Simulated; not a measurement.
# RuCH2+ (sextet): correlated methods under varied settings

What do other methods and options give for RuCH2+ (sextet) at this geometry, and how long do they take?

Method: the settings change from run to run; program: unnamed code, Gaussian basis.

19 further runs of the same task are left out: 8 that didn't finish, 11 set aside as unsound or not needed.

## 1. The system

The geometry is a PBE0/def2-TZVP stationary point (not a proven minimum) of the parent state, kept for this charge and spin. No spin-orbit coupling is included. Elements past krypton take def2 core potentials.

4 atoms, charge 1, spin multiplicity 6.

Atoms are counted from 1 here; the program's logs count them from 0.

Bond lengths: Ru1–C2 1.837 Å, C2–H3 1.095 Å, C2–H4 1.095 Å. Angles: Ru1–C2–H3 121.9°, Ru1–C2–H4 121.9°, H3–C2–H4 116.3°.

Geometry (Å):

```xyz
4
charge 1, multiplicity 6
Ru    0.0000    0.0000    0.2340
C     0.0000    0.0000   -1.6034
H     0.0000   -0.9302   -2.1813
H     0.0000    0.9302   -2.1813
```

## 2. CCSD on ROHF/def2-SVP

Input file in.yaml:

```yaml
crystal:
  periodic: [false, false, false]
  atoms:
    - {symbol: Ru, position_ang: [0.000000, 0.000000, 0.234043]}
    - {symbol: C, position_ang: [0.000000, 0.000000, -1.603363]}
    - {symbol: H, position_ang: [0.000000, -0.930204, -2.181314]}
    - {symbol: H, position_ang: [0.000000, 0.930204, -2.181314]}
basis:
  gaussian: {orbitals: def2-SVP}
total_charge: 1
magnetization: {spin_polarized: false, initial_magnetization: 5}
correlation: {method: ccsd, electrons: outside_noble_gas}
```

Run with:

```console
$ dft run in.yaml --threads 1 --pin off --events-out ev --progress --plain --max-ram 2393MiB
```

What it wrote:

```text
Functional definition: HF
  name "HF"
  cite "Fock, Z. Phys. 61, 126 (1930) doi:10.1007/BF01340294"
  parent pbe
  exchange = exact_x
  correlation = 0
586 factors; integrals over basis functions are off by at most 1.1e-3 eV
mean field evaluation 1: about -3608.8021 eV, gradient 3.2e1 eV
mean field evaluation 2: about -3608.9449 eV, gradient 3.2e1 eV
mean field evaluation 4: about -3612.4085 eV, gradient 5.2e0 eV
mean field evaluation 8: about -3612.5934 eV, gradient 6.5e-1 eV
mean field evaluation 16: about -3612.6028 eV, gradient 1.8e-6 eV
mean field evaluation 32: about -3612.5911 eV, gradient 8.9e-1 eV
mean field evaluation 64: about -3612.2654 eV, gradient 1.7e-5 eV
mean field evaluation 96: about -3612.6027 eV, gradient 9.8e-2 eV
mean field evaluation 128: about -3612.5995 eV, gradient 1.2e-1 eV
mean field evaluation 160: about -3612.3613 eV, gradient 5.4e0 eV
mean field evaluation 192: about -3609.5265 eV, gradient 2.2e0 eV
mean field evaluation 224: about -3612.2654 eV, gradient 2.3e-3 eV
mean field evaluation 256: about -3610.7445 eV, gradient 2.2e-2 eV
mean field evaluation 288: about -3612.2654 eV, gradient 1.4e-2 eV
mean field evaluation 320: about -3609.9502 eV, gradient 5.9e-3 eV
mean field evaluation 352: about -3609.7968 eV, gradient 9.1e-1 eV
mean field evaluation 384: about -3609.5455 eV, gradient 7.7e-1 eV
mean field evaluation 416: about -3610.8289 eV, gradient 1.5e0 eV
mean field evaluation 448: about -3608.5240 eV, gradient 6.8e-4 eV
mean field evaluation 480: about -3612.0825 eV, gradient 9.9e-1 eV
mean field evaluation 512: about -3612.2540 eV, gradient 4.4e-1 eV
mean field evaluation 544: about -3610.7940 eV, gradient 3.4e-4 eV
mean field evaluation 576: about -3609.3954 eV, gradient 2.9e0 eV
mean field evaluation 608: about -3609.5455 eV, gradient 5.0e0 eV
mean field evaluation 640: about -3608.9280 eV, gradient 2.2e-2 eV
mean field evaluation 672: about -3609.6349 eV, gradient 1.1e-2 eV
mean field evaluation 704: about -3608.6127 eV, gradient 2.6e-4 eV
mean field evaluation 736: about -3608.3503 eV, gradient 1.7e-3 eV
mean field evaluation 768: about -3607.1924 eV, gradient 1.5e-2 eV
mean field evaluation 800: about -3612.6028 eV, gradient 6.4e-3 eV
mean field evaluation 832: about -3610.8191 eV, gradient 1.6e0 eV
mean field evaluation 864: about -3610.7445 eV, gradient 1.2e-3 eV
mean field evaluation 896: about -3609.9502 eV, gradient 1.7e-2 eV
mean field evaluation 928: about -3609.6349 eV, gradient 1.7e-3 eV
mean field evaluation 960: about -3609.5431 eV, gradient 9.1e-1 eV
mean field evaluation 992: about -3608.6609 eV, gradient 6.8e-1 eV
mean field evaluation 1024: about -3612.5396 eV, gradient 1.7e0 eV
mean field evaluation 1056: about -3612.0916 eV, gradient 9.4e-1 eV
mean field evaluation 1088: about -3610.3314 eV, gradient 8.4e0 eV
mean field evaluation 1120: about -3609.9502 eV, gradient 1.6e-3 eV
mean field evaluation 1152: about -3609.8117 eV, gradient 6.1e-2 eV
mean field evaluation 1184: about -3609.6349 eV, gradient 2.0e-2 eV
mean field evaluation 1216: about -3608.2731 eV, gradient 2.2e-2 eV
mean field evaluation 1248: about -3604.5681 eV, gradient 2.9e1 eV
mean field evaluation 1280: about -3609.2672 eV, gradient 3.9e0 eV
mean field evaluation 1312: about -3609.8065 eV, gradient 1.4e-3 eV
mean field evaluation 1344: about -3609.8098 eV, gradient 1.2e-1 eV
mean field evaluation 1376: about -3612.6027 eV, gradient 6.7e-2 eV
mean field evaluation 1408: about -3608.9944 eV, gradient 3.9e-3 eV
mean field evaluation 1440: about -3609.5513 eV, gradient 4.9e-4 eV
mean field evaluation 1472: about -3609.0236 eV, gradient 1.8e1 eV
mean field evaluation 1504: about -3612.2612 eV, gradient 4.4e-1 eV
mean field evaluation 1536: about -3611.9972 eV, gradient 3.3e0 eV
mean field evaluation 1568: about -3609.8065 eV, gradient 2.3e-3 eV
mean field evaluation 1600: about -3608.9947 eV, gradient 1.5e1 eV
mean field evaluation 1632: about -3609.6349 eV, gradient 4.7e-2 eV
mean field evaluation 1664: about -3608.7366 eV, gradient 1.2e0 eV
mean field evaluation 1696: about -3608.5240 eV, gradient 2.3e-2 eV
mean field -3612.60276499 eV, -132.7607029033 hartree, gradient 1.8e-6 eV, S^2 8.750000; 28 other end points of the search recorded, 0 dependent functions left out
mean field evaluation 1728: about -3612.6955 eV, gradient 2.0e0 eV
mean field evaluation 1760: about -3612.7871 eV, gradient 2.3e0 eV
mean field evaluation 1792: about -3612.5001 eV, gradient 8.8e-1 eV
mean field evaluation 1824: about -3612.3534 eV, gradient 8.7e-1 eV
mean field evaluation 1856: about -3612.4797 eV, gradient 2.5e-3 eV
determinant -3612.60276499 eV, -132.7607029033 hartree, with singles and doubles -3620.09042223 eV, -133.0358692316 hartree
determinant -3612.26540439 eV, -132.7483051300 hartree, with singles and doubles -3619.40448010 eV, -133.0106613231 hartree
determinant -3612.26440646 eV, -132.7482684567 hartree, with singles and doubles -3619.40209236 eV, -133.0105735753 hartree
determinant -3612.09698961 eV, -132.7421160007 hartree, with singles and doubles -3619.28649220 eV, -133.0063253478 hartree
determinant -3610.79396224 eV, -132.6942306281 hartree, with singles and doubles -3617.97571780 eV, -132.9581552773 hartree
determinant -3610.74449463 eV, -132.6924127273 hartree, with singles and doubles -3618.21653699 eV, -132.9670052193 hartree
determinant -3609.95018986 eV, -132.6632225653 hartree, with singles and doubles -3617.01937521 eV, -132.9230103352 hartree
determinant -3609.81173146 eV, -132.6581343127 hartree, with singles and doubles -3616.64752250 eV, -132.9093450002 hartree
determinant -3609.80646354 eV, -132.6579407204 hartree, with singles and doubles -3616.63915860 eV, -132.9090376324 hartree
determinant -3609.63492758 eV, -132.6516368902 hartree, with singles and doubles -3616.73073505 eV, -132.9124030048 hartree
determinant -3609.55130607 eV, -132.6485638563 hartree, with singles and doubles -3616.37616543 eV, -132.8993728117 hartree
5 core orbitals not correlated: weight in the atoms' cores, before any rotation towards them, 0.999 or more for the frozen orbitals, at most 0.000 for the correlated occupied ones
reference -3612.60276499 eV, -132.7607029033 hartree; 9, 4 occupied and 41, 46 virtual orbitals, 586 factors
second order -6.74264711 eV of doubles, -0.08948886 eV of singles
cycle   1  -7.48843427 eV  change   -7.8e-4 eV  update   1.9e-3
cycle   2  -7.48912255 eV  change   -6.9e-4 eV  update   1.2e-3
cycle   3  -7.48940085 eV  change   -2.8e-4 eV  update   7.4e-4
cycle   4  -7.48976405 eV  change   -3.6e-4 eV  update   3.2e-4
cycle   5  -7.49030881 eV  change   -5.4e-4 eV  update   9.4e-5
cycle   6  -7.49048490 eV  change   -1.8e-4 eV  update   4.9e-5
cycle   7  -7.49047716 eV  change    7.7e-6 eV  update   2.2e-5
cycle   8  -7.49047653 eV  change    6.4e-7 eV  update   9.6e-6
Total energy: -3620.09324152 eV, -133.0359728384 hartree
```

Wall time 61 s (1 thread of AMD EPYC, shared host).

From the report: correlation -7.4905 eV; T1 0.039; largest double amplitude 0.03.

## 3. BCCD/def2-SVP

Edit in.yaml of step 2 so:

```diff
@@ -11,2 +11,4 @@
 magnetization: {spin_polarized: false, initial_magnetization: 5}
-correlation: {method: ccsd, electrons: outside_noble_gas}
+hamiltonian: {xc: {name: PBE0}}
+correlation: {method: bccd, electrons: outside_noble_gas}
+scf: {lower_state_search: off}
```

The command is unchanged.

What it wrote:

```text
Functional definition: PBE0
  name "PBE0"
  cite "Adamo & Barone, J. Chem. Phys. 110, 6158 (1999) doi:10.1063/1.478522"
  cite "Perdew, Burke & Ernzerhof, Phys. Rev. Lett. 77, 3865 (1996) doi:10.1103/PhysRevLett.77.3865"
  parent pbe
  parameter a = 0.25
  parameter kappa = 0.804
  parameter beta = 0.06672455060314922
  exchange = (1 - a)*pbe_x(kappa = kappa, mu = beta*pi^2/3) + a*exact_x
  correlation = pbe_c(beta = beta)
these checks for a lower state are left out or cut short: stability, starts, cluster_reference, orbital_swaps, neighbouring_geometries, increment
586 factors; integrals over basis functions are off by at most 1.1e-3 eV
mean field evaluation 1: about -3626.5173 eV, gradient 5.9e1 eV
mean field evaluation 2: about -3626.6613 eV, gradient 5.9e1 eV
mean field evaluation 4: about -3625.0742 eV, gradient 5.5e1 eV
mean field evaluation 8: about -3636.7720 eV, gradient 7.7e-1 eV
mean field evaluation 16: about -3636.7899 eV, gradient 7.0e-4 eV
mean field -3636.78989619 eV, -133.6495635804 hartree, gradient 1.5e-6 eV, S^2 8.750000; 0 other end points of the search recorded, 0 dependent functions left out
5 core orbitals not correlated: weight in the atoms' cores, before any rotation towards them, 0.999 or more for the frozen orbitals, at most 0.000 for the correlated occupied ones
reference -3612.10541922 eV, -132.7424257832 hartree; 9, 4 occupied and 41, 46 virtual orbitals, 586 factors
second order -7.50125588 eV of doubles, -0.33266851 eV of singles
cycle   1  -7.64898183 eV  change    1.9e-1 eV  update   9.3e-2
cycle   2  -7.86539227 eV  change   -2.2e-1 eV  update   3.2e-2
cycle   3  -7.93121477 eV  change   -6.6e-2 eV  update   1.5e-2
cycle   4  -7.93505638 eV  change   -3.8e-3 eV  update   7.4e-3
cycle   5  -7.93192363 eV  change    3.1e-3 eV  update   4.3e-3
cycle   6  -7.93074388 eV  change    1.2e-3 eV  update   1.9e-3
cycle   7  -7.93045502 eV  change    2.9e-4 eV  update   8.9e-4
cycle   8  -7.93026771 eV  change    1.9e-4 eV  update   4.0e-4
cycle   9  -7.93011217 eV  change    1.6e-4 eV  update   2.0e-4
cycle  10  -7.92999805 eV  change    1.1e-4 eV  update   8.8e-5
cycle  11  -7.93004998 eV  change   -5.2e-5 eV  update   4.1e-5
cycle  12  -7.93003946 eV  change    1.1e-5 eV  update   1.9e-5
cycle  13  -7.93005217 eV  change   -1.3e-5 eV  update   9.5e-6
Total energy: -3620.03547139 eV, -133.0338498254 hartree
Checks for a lower state left out: stability, starts, cluster_reference, orbital_swaps, neighbouring_geometries, increment
```

Wall time 7.5 s (1 thread of AMD EPYC, shared host).

From the report: correlation -7.9301 eV; largest double amplitude 0.03.

(Part 1 of 2 ends here.)
